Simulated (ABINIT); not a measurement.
The system is CoMo.

```
Mo Co
1.0
     2.69493    0.00000    0.00000
    -1.34746    2.33388    0.00000
     0.00000    0.00000    4.18362
Mo Co
1 1
Direct
  0.33333 0.66667 0.00000
  0.66667 0.33333 0.50000
```

The cell comes from a database or a generator and needn't be the stable form of this composition.

Alike in all runs: program ABINIT 10.8.3 (patched build); functional PBE; potentials or basis JTH PAW PBE v2.0; cutoff 707 eV; k mesh 11 × 11 × 7; occupations fermi-dirac, width 0.05 eV.

The same cell was started in several ways:

| start | free energy over the lowest (meV/atom) | net moment (μB) | site or absolute moments (μB) | gap |
| --- | --- | --- | --- | --- |
| no spin polarisation | 3.4 | - | - | none (metal or under the smearing width) |
| collinear spin, ferromagnetic start of up to 2 μB | 3.4 | 0.00 | - | none (metal or under the smearing width) |
| collinear spin, antiferromagnetic start of up to 2 μB | 0.0 | -0.55 | Mo +0.04; Co -0.63 | none (metal or under the smearing width) |
| collinear spin, ferrimagnetic start of up to 1 μB | 0.0 | -0.55 | Mo +0.04; Co -0.63 | none (metal or under the smearing width) |
| collinear spin, ferromagnetic start of up to 5 μB | 3.4 | 0.00 | - | none (metal or under the smearing width) |

The spin-polarised runs without a constraint all converged, yet they end up to 3 meV/atom apart: a converged run can sit in a state that isn't the lowest. Allowing spin polarisation gains 3 meV/atom. A still lower state may exist.

Caveats: small starting moments can end in a higher magnetic state in this program (some runs); the starting moments collapsed, and a magnetic state may lie lower (some runs).

Time and hardware: 5 timed runs behind this (PBE single point; inputs of 2 atoms) took 70 s to 3.6 min of wall time each (median 2.6 min), on one thread of Intel Xeon 6975P-C (Granite Rapids). Launch command: `abinit run.abi > log 2>&1`. The hosts were shared with other jobs.
